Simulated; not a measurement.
# ReB2: substituted relatives, part 2 of 3

The structure type of ReB2 is kept and its elements are changed: B → Be. Wanted are volume, gap and formation energy of each.

DFT PBEsol, scalar-relativistic, plane waves, PAW.

## (4) A loose first relaxation (Be2Re)

Input file input.yaml:

```yaml
crystal:
  lattice:
    - [3.0294336595, 0.0, 0.0]
    - [-1.5147168298, 2.6235665082, 0.0]
    - [0.0, 0.0, 7.8181342635]
  atoms:
    - { symbol: Re, position: [0.3333333333, 0.6666666667, 0.25] }
    - { symbol: Re, position: [0.6666666667, 0.3333333333, 0.75] }
    - { symbol: Be, position: [0.3333333333, 0.6666666667, 0.5480678371] }
    - { symbol: Be, position: [0.6666666667, 0.3333333333, 0.0480678371] }
    - { symbol: Be, position: [0.3333333333, 0.6666666667, 0.9519321629] }
    - { symbol: Be, position: [0.6666666667, 0.3333333333, 0.4519321629] }
basis:
  ecutwfc: 420
kpoints:
  mp_grid: { grid: [6, 6, 4] }
hamiltonian:
  xc: pbesol
scf:
  occupations: { method: gaussian, width: 0.1 }
output:
  forces: true
  stress: true
  eigenvalues: true
relax:
  adjacent_minimum: "off"
  f_tol: 0.05
  max_steps: 60
  cell: { stress_tol: 0.5 }
```

On the command line:

```sh
$ dft run input.yaml --threads 1 --pin off --max-ram 2560MiB --backend cpu --events-out ev --progress --plain --runs-dir out
```

The log of the run:

```text
Warning: RAYON_NUM_THREADS=1 ignored (pool sized by the plan → 1); use --threads N
Engine: dft, aarch64-unknown-linux-gnu
Pseudopotentials: kind: paw
Pseudopotential: Re, paw, valence charge 15, recommended cutoff 420 eV (normal), Re.paw
Pseudopotential: Be, paw, valence charge 2, recommended cutoff 420 eV (normal), Be.paw
Functional definition: PBEsol
  exchange = pbesol_x
  correlation = pbesol_c
Crystal: 6 atoms, lattice volume = 62.138 Å³
Basis set: ecut = 420 eV, 1215 PW (Γ), exchange–correlation on 48×48×108 points (8 copies of the dense FFT grid, shifted against one another)
Bands: 25, of which v1, the nominal top of the filled ones, is band 19 counted from 1 (18 counted from 0)
Symmetry: 24 space group operations
Space group: P63/mmc (ITA 194), of the structure as read, at distance tolerance 4.0e-5 Å
k-points: 21 of 144
Non-local potential: Re, projectors of the file, l = 0: 3, l = 1: 2, l = 2: 2, l = 3: 1
Non-local potential: Be, projectors of the file, l = 0: 2, l = 1: 2, l = 2: 1
PAW form: soft (Blöchl's): semilocal exchange-correlation on the pseudo side does not see the compensation charge
PAW frozen core: Re, regenerated for the run's functional, and the local potential with it (the file was generated under x = pbe(κ = 0.804, μ = 0.2195149727645171), c = pbe(β = 0.06672455060314922))
PAW frozen core: Be, regenerated for the run's functional, and the local potential with it (the file was generated under x = pbe(κ = 0.804, μ = 0.2195149727645171), c = pbe(β = 0.06672455060314922))
PAW one-centre angular grid: Re, 590 points (default); XC on 64 Gauss nodes
PAW one-centre angular grid: Be, 110 points (default); XC on 64 Gauss nodes
Initial density: superposition of atomic densities (neutral atoms: chi_scale 0, normalization atom), corrected by the library's trained network
Initial wavefunctions: pseudopotential atomic-orbital guess
Functional: x = pbesol(κ = 0.804, μ = 0.12345679012345678), c = pbesol(β = 0.046)
SCF iter   1: F=—  HF=-21832.332896 eV  |F-HF|=—  |Δ(HF+E_count)|=         —  Δρ=1.28e-2  dr2=1.31e-1  ethr=1.77e-3  ⟨swp⟩=5.9  Hψ=2376  notcnv=0  defer=1
preconditioner: auto → Kerker (q_TF=auto, 2.514 Å⁻¹)  [metal: Δε(μ)=0.085 eV  Ē_g=6.057 eV  σ=0.100 eV  W_gap=0.42  n_scr=12 (ndim 8)  ℏωp=22.1 eV  f_vac=0.000  D(μ)=2.83/eV (n_scr^D=24)]
SCF iter   2: F=—  HF=-21832.314134 eV  |F-HF|=—  |Δ(HF+E_count)|=   1.88e-2  Δρ=6.99e-3  dr2=3.28e-2  ethr=3.45e-4  ⟨swp⟩=1.0  Hψ=693  notcnv=0  defer=1
SCF iter   3: F=—  HF=-21832.306717 eV  |F-HF|=—  |Δ(HF+E_count)|=   7.42e-3  Δρ=8.09e-4  dr2=3.85e-4  ethr=8.64e-5  ⟨swp⟩=2.5  Hψ=708  notcnv=0  defer=1
SCF iter   4: F=—  HF=-21832.306652 eV  |F-HF|=—  |Δ(HF+E_count)|=   6.53e-5  Δρ=1.66e-4  dr2=1.21e-5  ethr=1.01e-6  ⟨swp⟩=2.5  Hψ=746  notcnv=0  defer=1
SCF iter   5: F=—  HF=-21832.306562 eV  |F-HF|=—  |Δ(HF+E_count)|=   8.98e-5  Δρ=2.93e-5  dr2=5.90e-7  ethr=3.19e-8  ⟨swp⟩=2.1  Hψ=758  notcnv=0  defer=1
SCF iter   6: F=-21832.306562 eV  HF=-21832.306562 eV  |F-HF|=1.61e-8  |Δ(HF+E_count)|=   8.48e-8  Δρ=4.93e-6  dr2=2.72e-8  ethr=2.63e-10  ⟨swp⟩=8.0  Hψ=2202  notcnv=0
SCF 1 converged in 6 iterations: F = -21832.306562 eV  dr2 = 2.72e-8
relax step   1: F+E_penalty+E_count = -21832.30656172 eV  Δ(F+E_penalty+E_count) = +0.000e0 eV  max|allowed force component| = 1.977e0 eV/Å  Δτ_max = 0.0000 Å  P = +9.968 GPa  Ω = 62.138 Å³  (6 SCF iters, dr2 threshold 1.00e-7 eV, accepted)
Crystal: 6 atoms, lattice volume = 63.317 Å³
Basis set: ecut = 420 eV, 1203 PW (Γ), exchange–correlation on 48×48×108 points (8 copies of the dense FFT grid, shifted against one another)
Initial density: handed on by an earlier stage of this run
Initial wavefunctions: those handed on with the density
iter 1 solved again at ethr=1.32e-3 eV; its pass at ethr=3.10e-3 eV (dr2=5.00e-1 eV) is discarded
SCF iter   1: F=—  HF=-21833.064001 eV  |F-HF|=—  |Δ(HF+E_count)|=         —  Δρ=1.65e-2  dr2=5.06e-1  ethr=1.32e-3  ⟨swp⟩=1.0  Hψ=2970  notcnv=0
preconditioner: auto → Kerker (q_TF=auto, 2.506 Å⁻¹)  [metal: Δε(μ)=0.007 eV  Ē_g=6.056 eV  σ=0.100 eV  W_gap=0.04  n_scr=12 (ndim 8)  ℏωp=21.9 eV  f_vac=0.000  D(μ)=4.55/eV (n_scr^D=50)]
SCF iter   2: F=—  HF=-21832.988058 eV  |F-HF|=—  |Δ(HF+E_count)|=   7.59e-2  Δρ=8.45e-3  dr2=1.42e-1  ethr=1.32e-3  ⟨swp⟩=1.0  Hψ=525  notcnv=0
SCF iter   3: F=—  HF=-21832.954117 eV  |F-HF|=—  |Δ(HF+E_count)|=   3.39e-2  Δρ=1.54e-3  dr2=2.04e-3  ethr=3.73e-4  ⟨swp⟩=2.2  Hψ=781  notcnv=0  defer=1
SCF iter   4: F=—  HF=-21832.953315 eV  |F-HF|=—  |Δ(HF+E_count)|=   8.02e-4  Δρ=2.28e-4  dr2=4.84e-5  ethr=5.37e-6  ⟨swp⟩=2.1  Hψ=841  notcnv=0  defer=1
SCF iter   5: F=—  HF=-21832.953417 eV  |F-HF|=—  |Δ(HF+E_count)|=   1.01e-4  Δρ=6.09e-5  dr2=2.90e-6  ethr=1.27e-7  ⟨swp⟩=2.2  Hψ=738  notcnv=0  defer=1
SCF iter   6: F=-21832.953416 eV  HF=-21832.953416 eV  |F-HF|=4.34e-8  |Δ(HF+E_count)|=   4.38e-7  Δρ=9.66e-6  dr2=9.00e-8  ethr=1.58e-9  ⟨swp⟩=7.2  Hψ=2229  notcnv=0
SCF 2 converged in 6 iterations: F = -21832.953416 eV  dr2 = 9.00e-8
relax step   2: F+E_penalty+E_count = -21832.95341618 eV  Δ(F+E_penalty+E_count) = -6.469e-1 eV  max|allowed force component| = 9.888e-1 eV/Å  Δτ_max = 0.0621 Å  P = +4.137 GPa  Ω = 63.317 Å³  energy of the carried Pulay correction = -5.472e-4 eV  (6 SCF iters, dr2 threshold 6.00e-7 eV, accepted)
Crystal: 6 atoms, lattice volume = 63.021 Å³
Basis set: ecut = 420 eV, 1229 PW (Γ), exchange–correlation on 48×48×108 points (8 copies of the dense FFT grid, shifted against one another)
iter 1 solved again at ethr=1.87e-3 eV; its pass at ethr=3.10e-3 eV (dr2=7.11e-1 eV) is discarded
SCF iter   1: F=—  HF=-21833.524777 eV  |F-HF|=—  |Δ(HF+E_count)|=         —  Δρ=1.86e-2  dr2=7.17e-1  ethr=1.87e-3  ⟨swp⟩=1.0  Hψ=3103  notcnv=0
preconditioner: auto → Kerker (q_TF=auto, 2.508 Å⁻¹)  [metal: Δε(μ)=0.090 eV  Ē_g=6.225 eV  σ=0.100 eV  W_gap=0.45  n_scr=12 (ndim 8)  ℏωp=21.9 eV  f_vac=0.000  D(μ)=2.76/eV (n_scr^D=24)]
SCF iter   2: F=—  HF=-21833.426155 eV  |F-HF|=—  |Δ(HF+E_count)|=   9.86e-2  Δρ=9.55e-3  dr2=2.06e-1  ethr=1.87e-3  ⟨swp⟩=1.0  Hψ=525  notcnv=0
SCF iter   3: F=—  HF=-21833.379177 eV  |F-HF|=—  |Δ(HF+E_count)|=   4.70e-2  Δρ=1.85e-3  dr2=4.00e-3  ethr=5.41e-4  ⟨swp⟩=2.3  Hψ=772  notcnv=0  defer=8
SCF iter   4: F=—  HF=-21833.377629 eV  |F-HF|=—  |Δ(HF+E_count)|=   1.55e-3  Δρ=2.99e-4  dr2=3.99e-5  ethr=1.05e-5  ⟨swp⟩=2.1  Hψ=841  notcnv=0  defer=9
SCF iter   5: F=—  HF=-21833.377523 eV  |F-HF|=—  |Δ(HF+E_count)|=   1.05e-4  Δρ=4.79e-5  dr2=1.78e-6  ethr=1.05e-7  ⟨swp⟩=2.3  Hψ=795  notcnv=0  defer=9
SCF iter   6: F=-21833.377523 eV  HF=-21833.377523 eV  |F-HF|=2.90e-8  |Δ(HF+E_count)|=   2.95e-7  Δρ=1.13e-5  dr2=8.94e-8  ethr=1.58e-9  ⟨swp⟩=7.8  Hψ=2349  notcnv=0
SCF 3 converged in 6 iterations: F = -21833.377523 eV  dr2 = 8.94e-8
relax step   3: F+E_penalty+E_count = -21833.37752305 eV  Δ(F+E_penalty+E_count) = -4.241e-1 eV  max|allowed force component| = 6.190e-3 eV/Å  Δτ_max = 0.0660 Å  P = +5.089 GPa  Ω = 63.021 Å³  energy of the carried Pulay correction = -4.107e-4 eV  (6 SCF iters, dr2 threshold 6.00e-7 eV, accepted)
[... from here on, the SCF cycles and remarks between the steps are left out ...]
relax step   4: F+E_penalty+E_count = -21833.54417349 eV  Δ(F+E_penalty+E_count) = -1.667e-1 eV  max|allowed force component| = 2.931e-1 eV/Å  Δτ_max = 0.0019 Å  P = -2.719 GPa  Ω = 65.202 Å³  energy of the carried Pulay correction = -1.402e-3 eV  (6 SCF iters, dr2 threshold 6.00e-7 eV, accepted)
relax step   5: F+E_penalty+E_count = -21833.71884294 eV  Δ(F+E_penalty+E_count) = -1.747e-1 eV  max|allowed force component| = 4.406e-2 eV/Å  Δτ_max = 0.0261 Å  P = +3.093 GPa  Ω = 63.670 Å³  energy of the carried Pulay correction = -7.093e-4 eV  (6 SCF iters, dr2 threshold 6.00e-7 eV, accepted)
relax step   6: F+E_penalty+E_count = -21833.81993369 eV  Δ(F+E_penalty+E_count) = -1.011e-1 eV  max|allowed force component| = 1.866e-3 eV/Å  Δτ_max = 0.0187 Å  P = +2.386 GPa  Ω = 64.195 Å³  energy of the carried Pulay correction = -9.482e-4 eV  (7 SCF iters, dr2 threshold 6.00e-7 eV, accepted)
relax step   7: F+E_penalty+E_count = -21833.86466321 eV  Δ(F+E_penalty+E_count) = -4.473e-2 eV  max|allowed force component| = 1.042e-1 eV/Å  Δτ_max = 0.0187 Å  P = -0.780 GPa  Ω = 65.378 Å³  energy of the carried Pulay correction = -1.480e-3 eV  (6 SCF iters, dr2 threshold 6.00e-7 eV, accepted)
relax step   8: F+E_penalty+E_count = -21833.95144463 eV  Δ(F+E_penalty+E_count) = -8.678e-2 eV  max|allowed force component| = 7.277e-2 eV/Å  Δτ_max = 0.0062 Å  P = -0.225 GPa  Ω = 65.046 Å³  energy of the carried Pulay correction = -1.332e-3 eV  (6 SCF iters, dr2 threshold 6.00e-7 eV, accepted)
relax step   9: F+E_penalty+E_count = -21833.33335239 eV  Δ(F+E_penalty+E_count) = +6.181e-1 eV  max|allowed force component| = 1.496e0 eV/Å  Δτ_max = 0.0729 Å  P = +22.417 GPa  Ω = 59.239 Å³  energy of the carried Pulay correction = +1.391e-3 eV  (6 SCF iters, dr2 threshold 6.00e-7 eV, rejected (line search))
relax step  10: F+E_penalty+E_count = -21833.95032916 eV  Δ(F+E_penalty+E_count) = +1.115e-3 eV  max|allowed force component| = 3.262e-2 eV/Å  Δτ_max = 0.0026 Å  P = -0.140 GPa  Ω = 64.921 Å³  energy of the carried Pulay correction = -1.276e-3 eV  (8 SCF iters, rejected (line search))
relax step  11: F+E_penalty+E_count = -21833.95256657 eV  Δ(F+E_penalty+E_count) = -1.122e-3 eV  max|allowed force component| = 7.139e-3 eV/Å  Δτ_max = 0.0030 Å  P = -0.051 GPa  Ω = 64.932 Å³  energy of the carried Pulay correction = -1.281e-3 eV  (6 SCF iters, accepted)
relax step  12: F+E_penalty+E_count = -21834.28946885 eV  Δ(F+E_penalty+E_count) = -3.369e-1 eV  max|allowed force component| = 1.083e-2 eV/Å  Δτ_max = 0.0000 Å  P = +5.244 GPa  Ω = 64.932 Å³  stress off target by 1.48e1 GPa  SCF on the basis re-selected at this cell (its energy is not comparable with the rows above)  (7 SCF iters)
relax step  13: F+E_penalty+E_count = -21834.39081613 eV  Δ(F+E_penalty+E_count) = -1.013e-1 eV  max|allowed force component| = 2.037e-2 eV/Å  Δτ_max = 0.0062 Å  P = +3.857 GPa  Ω = 65.636 Å³  energy of the carried Pulay correction = -3.777e-4 eV  (6 SCF iters, dr2 threshold 6.00e-7 eV, accepted)
relax step  14: F+E_penalty+E_count = -21834.51436026 eV  Δ(F+E_penalty+E_count) = -1.235e-1 eV  max|allowed force component| = 1.134e-2 eV/Å  Δτ_max = 0.0097 Å  P = +3.300 GPa  Ω = 66.325 Å³  energy of the carried Pulay correction = -7.805e-4 eV  (6 SCF iters, dr2 threshold 6.00e-7 eV, accepted)
relax step  15: F+E_penalty+E_count = -21834.56895345 eV  Δ(F+E_penalty+E_count) = -5.459e-2 eV  max|allowed force component| = 6.612e-2 eV/Å  Δτ_max = 0.0091 Å  P = -0.709 GPa  Ω = 68.218 Å³  energy of the carried Pulay correction = -1.977e-3 eV  (6 SCF iters, dr2 threshold 6.00e-7 eV, accepted)
relax step  16: F+E_penalty+E_count = -21834.56995113 eV  Δ(F+E_penalty+E_count) = -9.977e-4 eV  max|allowed force component| = 1.179e-2 eV/Å  Δτ_max = 0.0029 Å  P = +0.245 GPa  Ω = 67.972 Å³  energy of the carried Pulay correction = -1.814e-3 eV  (6 SCF iters, dr2 threshold 6.00e-7 eV, accepted)
Basis set: ecut = 420 eV, 1363 PW (Γ), exchange–correlation on 36×36×160 points (8 copies of the dense FFT grid, shifted against one another)
iter 1 solved again at ethr=1.31e-7 eV; its pass at ethr=3.10e-3 eV (dr2=4.99e-5 eV) is discarded
SCF iter   1: F=—  HF=-21834.572673 eV  |F-HF|=—  |Δ(HF+E_count)|=         —  Δρ=1.79e-4  dr2=2.12e-6  ethr=1.31e-7  ⟨swp⟩=2.8  Hψ=3516  notcnv=0
preconditioner: auto → none  [insulator: Δε(μ)=0.298 eV  Ē_g=6.253 eV  σ=0.100 eV  W_gap=0.67  n_scr=8 (ndim 8)  ℏωp=21.1 eV  f_vac=0.000  D(μ)=4.15/eV (n_scr^D=52)  ε∞_Penn≈12.4]
SCF iter   2: F=—  HF=-21834.572654 eV  |F-HF|=—  |Δ(HF+E_count)|=   1.93e-5  Δρ=8.84e-5  dr2=5.07e-7  ethr=5.58e-9  ⟨swp⟩=1.8  Hψ=718  notcnv=0
SCF iter   3: F=—  HF=-21834.572654 eV  |F-HF|=—  |Δ(HF+E_count)|=   7.93e-7  Δρ=4.41e-6  dr2=3.11e-8  ethr=1.33e-9  ⟨swp⟩=3.0  Hψ=940  notcnv=0
iter 4 did not close the SCF: its close was put off for the readings that it lacked (scf_convergence_deferred on its scf_iter line)
SCF iter   4: F=-21834.572654 eV  HF=-21834.572654 eV  |F-HF|=6.33e-10  |Δ(HF+E_count)|=   3.12e-9  Δρ=1.77e-6  dr2=1.39e-9  ethr=8.19e-11  ⟨swp⟩=1.8  Hψ=584  notcnv=0
iter 5 did not close the SCF: its close was put off for the readings that it lacked (scf_convergence_deferred on its scf_iter line)
SCF iter   5: F=-21834.572654 eV  HF=-21834.572654 eV  |F-HF|=1.09e-11  |Δ(HF+E_count)|=  1.27e-10  Δρ=3.41e-7  dr2=2.46e-11  ethr=3.65e-12  ⟨swp⟩=1.9  Hψ=591  notcnv=0
SCF iter   6: F=-21834.572654 eV  HF=-21834.572654 eV  |F-HF|=3.64e-12  |Δ(HF+E_count)|=  3.64e-12  Δρ=5.18e-8  dr2=1.38e-12  ethr=1.00e-12  ⟨swp⟩=1.6  Hψ=1155  notcnv=0
SCF 17 converged in 6 iterations: F = -21834.572654 eV  dr2 = 1.38e-12
relax step  17: F+E_penalty+E_count = -21834.57265432 eV  Δ(F+E_penalty+E_count) = -2.703e-3 eV  max|allowed force component| = 1.178e-2 eV/Å  Δτ_max = 0.0000 Å  P = +0.261 GPa  Ω = 67.972 Å³  stress off target by 3.16e-1 GPa  SCF on the basis re-selected at this cell (its energy is not comparable with the rows above)  (6 SCF iters)
basis re-selected at this cell: Δ(F+E_penalty+E_count) = -2.703e-3 eV, ΔP = +0.015 GPa vs the last step (what re-selecting the basis moved, of the pressure what is left beyond the Pulay correction that the steps carried, after the strain that the cell walked since its last selection, with what the two solves' SCF thresholds leave and, on support functions, any second-order correction that the steps lacked; it is no measure of the basis error at this ecutwfc). The dense FFT grid was sized anew with the basis: this SCF ran on 18×18×80 points, the steps before it on 18×18×72, so part of this shift can come from that change (see relax.cell in the input reference). This SCF's stress stands 3.16e-1 GPa from its target on what of the cell is left free (relax.cell.stress_tol is 5.00e-1 GPa) and its largest allowed force component is 1.18e-2 eV/Å (relax.f_tol is 5.00e-2 eV/Å): within both
SCF converged after 6 iterations
Free energy (F): -21834.572654 eV
Harris-Foulkes:  -21834.572654 eV  (|F-HF|=3.64e-12)
Internal energy: -21834.551881 eV  (E = F + TS)
E sigma→0 (E₀):  -21834.562267 eV
Entropy (-TS):   -0.020774 eV (-3.462 meV/atom)
Fermi energy:    13.554820 eV
--- Per-component energies (eV) ---
  E_band       = -380.086326
  E_kinetic    = 1162.535811
  E_local      = -3797.936558  (includes V_loc(G=0)·N_el)
  E_nonlocal   = 118.752202
  E_hartree    = 1561.459083
  E_xc         = -879.632827
  E_vxc        = -689.487514  (∫ρ·V_xc dr)
  E_paw        = -17290.761968  (= ΣΔE_a)
  E_vpaw       = -296.868256  (= ΣTr[D̂ρ^β])
  E_aug_tail   = -0.000150  (compensation charges beyond the density's cutoff)
  E_ewald      = -2709.472122
  E_core_change = 0.504648  (= ΣΔE_core)
  E_smearing   = -0.020774  (= −TS)
  E_closure    = 0.000000  (closes the sum)
  Σ components = -21834.572654   (vs F -21834.572654, Δ=0.00e0)
--- Forces (eV/Å), atoms counted from 1 ---
  atom   1  Re    -0.00000000     0.00000000    -0.00000000
  atom   2  Re     0.00000000    -0.00000000     0.00000000
  atom   3  Be    -0.00000000     0.00000000    -0.01177577
  atom   4  Be     0.00000000    -0.00000000    -0.01177577
  atom   5  Be    -0.00000000     0.00000000     0.01177577
  atom   6  Be     0.00000000    -0.00000000     0.01177577
  max |Σ_I F_I| component: 3.24e-17 eV/Å
--- Stress (GPa, compression-positive) ---
        0.315717       0.000000       0.000000
        0.000000       0.315717       0.000000
        0.000000       0.000000       0.150099
  P = ⅓ Tr σ = 0.2605 GPa (2.605 kbar)
--- Band table (eV; the first three rows and the last of 21) ---
  k-point 0: bands = ["-66.1936", "-66.1936", "-28.2666", "-28.2666", "-27.3380", "-27.3380", "-27.3380", "-27.3380", "3.8294", "4.4891", "5.5473", "6.7932", "8.9619", "9.1395", "11.2726", "12.3414", "12.3414", "12.3417", "12.3417", "12.6629", "15.8377", "15.8377", "15.8549", "15.8549", "20.7735"]
  k-point 1: bands = ["-66.1936", "-66.1936", "-28.2666", "-28.2666", "-27.3380", "-27.3380", "-27.3380", "-27.3380", "3.8933", "4.3311", "5.7805", "6.6310", "8.9755", "9.0929", "11.4995", "12.3414", "12.3414", "12.3417", "12.3417", "12.4709", "15.8402", "15.8402", "15.8524", "15.8524", "20.9992"]
  k-point 2: bands = ["-66.1936", "-66.1936", "-28.2666", "-28.2666", "-27.3380", "-27.3380", "-27.3380", "-27.3380", "4.0755", "4.0755", "6.2309", "6.2309", "9.0198", "9.0198", "12.0007", "12.0007", "12.3415", "12.3415", "12.3415", "12.3415", "15.8463", "15.8463", "15.8463", "15.8463", "21.5695"]
  k-point 20: bands = ["-66.0398", "-66.0398", "-28.3325", "-28.3325", "-28.3235", "-28.3235", "-28.0181", "-28.0181", "9.9052", "9.9052", "9.9111", "9.9111", "10.7794", "10.7794", "10.9571", "10.9571", "11.1557", "11.1557", "13.0620", "13.0620", "14.3454", "14.3454", "16.2814", "16.2814", "18.8682"]
--- Relaxed structure (15 steps of the walk, 13 accepted, 2 SCFs on fresh bases) ---
  F+E_penalty+E_count = -21834.57265432 eV   max|allowed force component| = 1.178e-2 eV/Å   (the final SCF, on the basis selected at the relaxed cell)
  cell:  # Å, volume = 67.9718 Å³
    - [2.633228435081241, 2.509207065185491e-11, 1.6935972093743759e-28]
    - [-1.316614217562351, 2.2804427187353515, 1.539122085174504e-17]
    - [1.9767939535806732e-32, 4.5865287090126194e-17, 11.319337549475375]
  atoms:
    - { symbol: Re, position: [0.33333333333333326, 0.6666666666666665, 0.25] }
    - { symbol: Re, position: [0.6666666666666667, 0.33333333333333326, 0.7500000000000001] }
    - { symbol: Be, position: [0.33333333333333326, 0.6666666666666665, 0.5767987358575564] }
    - { symbol: Be, position: [0.6666666666666667, 0.33333333333333326, 0.0767987358575565] }
    - { symbol: Be, position: [0.33333333333333326, 0.6666666666666665, 0.9232012641424437] }
    - { symbol: Be, position: [0.6666666666666667, 0.33333333333333326, 0.4232012641424434] }
```

Run time: 34 s. Hardware: 1 thread of Arm Neoverse V2, shared host; peak memory 0.34 GiB.

Step by step:

| step | E - E(step 1) (eV/cell) | largest force component (eV/Å) | pressure (GPa) | volume (Å³) |
| --- | --- | --- | --- | --- |
| 1 | 0.0000 | 1.9767 | 9.97 | 62.14 |
| 2 | -0.6469 | 0.9888 | 4.14 | 63.32 |
| 3 | -1.0710 | 0.0062 | 5.09 | 63.02 |
| 4 | -1.2376 | 0.2931 | -2.72 | 65.20 |
| 5 | -1.4123 | 0.0441 | 3.09 | 63.67 |
| 6 | -1.5134 | 0.0019 | 2.39 | 64.19 |
| 7 | -1.5581 | 0.1042 | -0.78 | 65.38 |
| 8 | -1.6449 | 0.0728 | -0.22 | 65.05 |
| 9 | -1.0268 | 1.4955 | 22.42 | 59.24 |
| 10 | -1.6438 | 0.0326 | -0.14 | 64.92 |
| 11 | -1.6460 | 0.0071 | -0.05 | 64.93 |
| 12 | -1.9829 | 0.0108 | 5.24 | 64.93 |
| 13 | -2.0843 | 0.0204 | 3.86 | 65.64 |
| 14 | -2.2078 | 0.0113 | 3.30 | 66.32 |
| 15 | -2.2624 | 0.0661 | -0.71 | 68.22 |
| 16 | -2.2634 | 0.0118 | 0.25 | 67.97 |
| 17 | -2.2661 | 0.0118 | 0.26 | 67.97 |

Step 1 is the start. Steps 12, 17 each repeat the geometry before them on a plane-wave basis chosen anew, so the energy can jump there without any move. Steps 9, 10 were tried and not accepted.

|  | before | after | change |
| --- | --- | --- | --- |
| a (Å) | 3.029 | 2.633 | -13.1 % |
| b (Å) | 3.029 | 2.633 | -13.1 % |
| c (Å) | 7.818 | 11.319 | +44.8 % |
| volume (Å³/atom) | 10.36 | 11.33 | +9.4 % |
| shortest distance (Å) | 1.904 | 2.310 | +21.3 % |
| space group (0.01 Å) | P6_3/mmc | P6_3/mmc | same |

The run keeps the 24 symmetry operations of the start, so it could not have lowered the symmetry.

[end of part 2 of 3]
